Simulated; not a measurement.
# InSe: W on a In site

What does W on a In site do to the electrons of InSe? The defect is relaxed in a supercell and its densities are compared with the perfect crystal's.

Computed with an electronic-structure code (DFT PBE, scalar-relativistic, plane waves, PAW, unless a step's input says otherwise).

**1. Starting point**

It takes space group P-6m2 (No. 187, hexagonal). The conventional cell has a = 4.047 Å, b = 4.047 Å, c = 18.052 Å, α = 90.00°, β = 90.00°, γ = 120.00°. In (site symmetry 3m) has 3 Se at 2.65 Å and 1 In at 2.79 Å as nearest neighbours. Se (site symmetry 3m) is surrounded by 3 In at 2.65 Å.

Structure file:

```
CELL_PARAMETERS angstrom
8.09466 0.00000 0.00000
-4.04733 7.01018 0.00000
0.00000 0.00000 18.05206
ATOMIC_POSITIONS crystal
In 0.00000 0.00000 0.57739
In 0.00000 0.50000 0.57739
In 0.50000 0.00000 0.57739
In 0.50000 0.50000 0.57739
In 0.00000 0.00000 0.42261
In 0.00000 0.50000 0.42261
In 0.50000 0.00000 0.42261
In 0.50000 0.50000 0.42261
In 0.16667 0.33333 0.92261
In 0.16667 0.83333 0.92261
In 0.66667 0.33333 0.92261
In 0.66667 0.83333 0.92261
In 0.16667 0.33333 0.07739
In 0.16667 0.83333 0.07739
In 0.66667 0.33333 0.07739
In 0.66667 0.83333 0.07739
Se 0.33333 0.16667 0.85300
Se 0.33333 0.66667 0.85300
Se 0.83333 0.16667 0.85300
Se 0.83333 0.66667 0.85300
Se 0.33333 0.16667 0.14700
Se 0.33333 0.66667 0.14700
Se 0.83333 0.16667 0.14700
Se 0.83333 0.66667 0.14700
Se 0.16667 0.33333 0.64702
Se 0.16667 0.83333 0.64702
Se 0.66667 0.33333 0.64702
Se 0.66667 0.83333 0.64702
Se 0.16667 0.33333 0.35298
Se 0.16667 0.83333 0.35298
Se 0.66667 0.33333 0.35298
Se 0.66667 0.83333 0.35298
```

The runs take a perfect supercell of 32 atoms; the defect goes to fractional position (0.000, 0.000, 0.577).

**2. The perfect supercell**

input.yaml reads:

```yaml
crystal:
  lattice:
    - [8.094659, 0.0, 0.0]
    - [-4.047329, 7.01018, 0.0]
    - [0.0, 0.0, 18.052065]
  atoms:
    - { symbol: In, position: [0.0, 0.0, 0.577394] }
    - { symbol: In, position: [0.0, 0.5, 0.577394] }
    - { symbol: In, position: [0.5, 0.0, 0.577394] }
    - { symbol: In, position: [0.5, 0.5, 0.577394] }
    - { symbol: In, position: [0.0, 0.0, 0.422606] }
    - { symbol: In, position: [0.0, 0.5, 0.422606] }
    - { symbol: In, position: [0.5, 0.0, 0.422606] }
    - { symbol: In, position: [0.5, 0.5, 0.422606] }
    - { symbol: In, position: [0.166667, 0.333333, 0.92261] }
    - { symbol: In, position: [0.166667, 0.833333, 0.92261] }
    - { symbol: In, position: [0.666667, 0.333333, 0.92261] }
    - { symbol: In, position: [0.666667, 0.833333, 0.92261] }
    - { symbol: In, position: [0.166667, 0.333333, 0.07739] }
    - { symbol: In, position: [0.166667, 0.833333, 0.07739] }
    - { symbol: In, position: [0.666667, 0.333333, 0.07739] }
    - { symbol: In, position: [0.666667, 0.833333, 0.07739] }
    - { symbol: Se, position: [0.333333, 0.166667, 0.853] }
    - { symbol: Se, position: [0.333333, 0.666667, 0.853] }
    - { symbol: Se, position: [0.833333, 0.166667, 0.853] }
    - { symbol: Se, position: [0.833333, 0.666667, 0.853] }
    - { symbol: Se, position: [0.333333, 0.166667, 0.147] }
    - { symbol: Se, position: [0.333333, 0.666667, 0.147] }
    - { symbol: Se, position: [0.833333, 0.166667, 0.147] }
    - { symbol: Se, position: [0.833333, 0.666667, 0.147] }
    - { symbol: Se, position: [0.166667, 0.333333, 0.647016] }
    - { symbol: Se, position: [0.166667, 0.833333, 0.647016] }
    - { symbol: Se, position: [0.666667, 0.333333, 0.647016] }
    - { symbol: Se, position: [0.666667, 0.833333, 0.647016] }
    - { symbol: Se, position: [0.166667, 0.333333, 0.352984] }
    - { symbol: Se, position: [0.166667, 0.833333, 0.352984] }
    - { symbol: Se, position: [0.666667, 0.333333, 0.352984] }
    - { symbol: Se, position: [0.666667, 0.833333, 0.352984] }
basis:
  ecutwfc: 420
  fft_grid_basis: typed
kpoints:
  mp_grid: { grid: [3, 3, 1] }
hamiltonian:
  xc: pbe
  pseudopotentials: { kind: paw }
scf:
  occupations: { method: gaussian, width: 0.05 }
output:
  forces: true
  stress: false
  eigenvalues: true
  bader: false
  write_density: true
  volumetric_format: npy
```

The run is started by

```bash
$ dft run input.yaml --threads 4 --pin off --max-ram 10240MiB --backend cpu --events-out ev --progress --plain --runs-dir out
```

The program printed (excerpt; [...] marks lines left out):

```text
Warning: the atoms were moved onto the symmetric positions of the space group found under crystal.symmetry.tolerance 1.0e-5 (fractional; no operation is sought that the atoms, as they stand in a round, miss by more than twice it, and no atom is moved by as much as it), and the run uses [...]
Warning: RAYON_NUM_THREADS=4 ignored (pool sized by the plan → 4); use --threads N
[...]
Pseudopotentials: kind: paw
Pseudopotential: In, paw, valence charge 13, recommended cutoff 420 eV (normal), In.paw
Pseudopotential: Se, paw, valence charge 16, recommended cutoff 420 eV (normal), Se.paw
Functional definition: PBE
[...]
Crystal: 32 atoms, lattice volume = 1024.365 Å³
Basis set: ecut = 420 eV, 20083 PW (Γ), exchange–correlation on 120×120×250 points (8 copies of the dense FFT grid, shifted against one another)
[...]
SCF iter   1: F=—  HF=-177087.394864 eV  |F-HF|=—  |Δ(HF+E_count)|=         —  Δρ=1.62e-3  dr2=4.39e-2  ethr=1.77e-3  ⟨swp⟩=6.0  Hψ=3241  notcnv=0  defer=8
[...]
SCF iter   7: F=-177087.385832 eV  HF=-177087.385832 eV  |F-HF|=5.41e-8  |Δ(HF+E_count)|=   2.32e-7  Δρ=2.11e-6  dr2=5.43e-8  ethr=2.16e-11  ⟨swp⟩=9.0  Hψ=3572  notcnv=0
[...]
SCF converged after 7 iterations
Free energy (F): -177087.385832 eV
[...]
E sigma→0 (E₀):  -177087.385832 eV
Fermi energy:    6.294716 eV
[...]
--- Forces (eV/Å), atoms counted from 1 ---
  atom   1  In     0.00000000    -0.00000000    -0.10105034
  atom   2  In     0.00000000    -0.00000000    -0.10105034
  atom   3  In     0.00000000    -0.00000000    -0.10105034
  atom   4  In     0.00000000    -0.00000000    -0.10105034
  atom   5  In     0.00000000    -0.00000000     0.10105034
  atom   6  In     0.00000000    -0.00000000     0.10105034
  atom   7  In     0.00000000    -0.00000000     0.10105034
  atom   8  In     0.00000000    -0.00000000     0.10105034
[...]
--- Band table (eV) ---
[...]
```

Wall time 26 s (4 threads of Arm Neoverse V2, shared host); peak memory 3.5 GiB.

[end of part 1 of 4]
